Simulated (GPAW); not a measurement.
Input of a GPAW 26.7.0 run:

run.py

```python
from ase.dft.bandgap import bandgap
from ase.io import read, write
from ase.units import GPa
from gpaw import GPAW, PW

atoms = read('PmZr.xyz')
atoms.set_initial_magnetic_moments([4.0, 0.0])

calc = GPAW(mode=PW(800),
            xc='PBE',
            kpts={'size': (9, 9, 5), 'gamma': True},
            occupations={'name': 'fermi-dirac', 'width': 0.05},
            nbands=29,
            convergence={'density': 1e-05, 'energy': 1e-05},
            maxiter=150,
            txt='gpaw.txt')
atoms.calc = calc
energy = atoms.get_potential_energy()
forces = atoms.get_forces()
stress = atoms.get_stress()
calc.write('gs.gpw')
write('result.traj', atoms)
print(f'Energy: {energy:.6f} eV')
print('Forces (eV/A):')
print(forces.round(4))
print('Stress (GPa):', (stress / GPa).round(3))
print('Moments:', calc.get_magnetic_moments().round(3))
print('Fermi level:', round(calc.get_fermi_level(), 4), 'eV')
print(f'Gap: {bandgap(calc)[0]:.4f} eV, direct: {bandgap(calc, direct=True)[0]:.4f} eV')
```

PmZr.xyz

```xyz
2
Lattice="3.4010999993 0.0000000000 0.0000000000 -1.7005499996 2.9454390002 0.0000000000 0.0000000000 0.0000000000 5.5680240000" Properties=species:S:1:pos:R:3 pbc="T T T"
Pm     0.0152335269      0.0419430514      2.8396922400
Zr     1.6967356660      0.9431266224      0.0080402267
```

Potentials or basis: GPAW PAW data sets (gpaw-data 1.2.1), pw.

The run is started by

```console
$ OMP_NUM_THREADS=1 python run.py
```

(1) What does it give for the largest force?

(2) Predict the pressure.

Results:

(1) 0.166 eV/Å.

(2) -1.9 GPa.

Caveat: one-centre terms of the f shell are cut off; the magnetic or orbital state may not be the lowest; spin-orbit coupling is left out, which moves the levels of the heavy elements; without U or exact exchange the f levels are misplaced, which can close gaps and shift moments and volumes.

The PBE single point behind this (2 atoms in its input) needed 22 min on one thread of AMD EPYC 7B13 (Zen 3). The host was shared, so the time is rough.
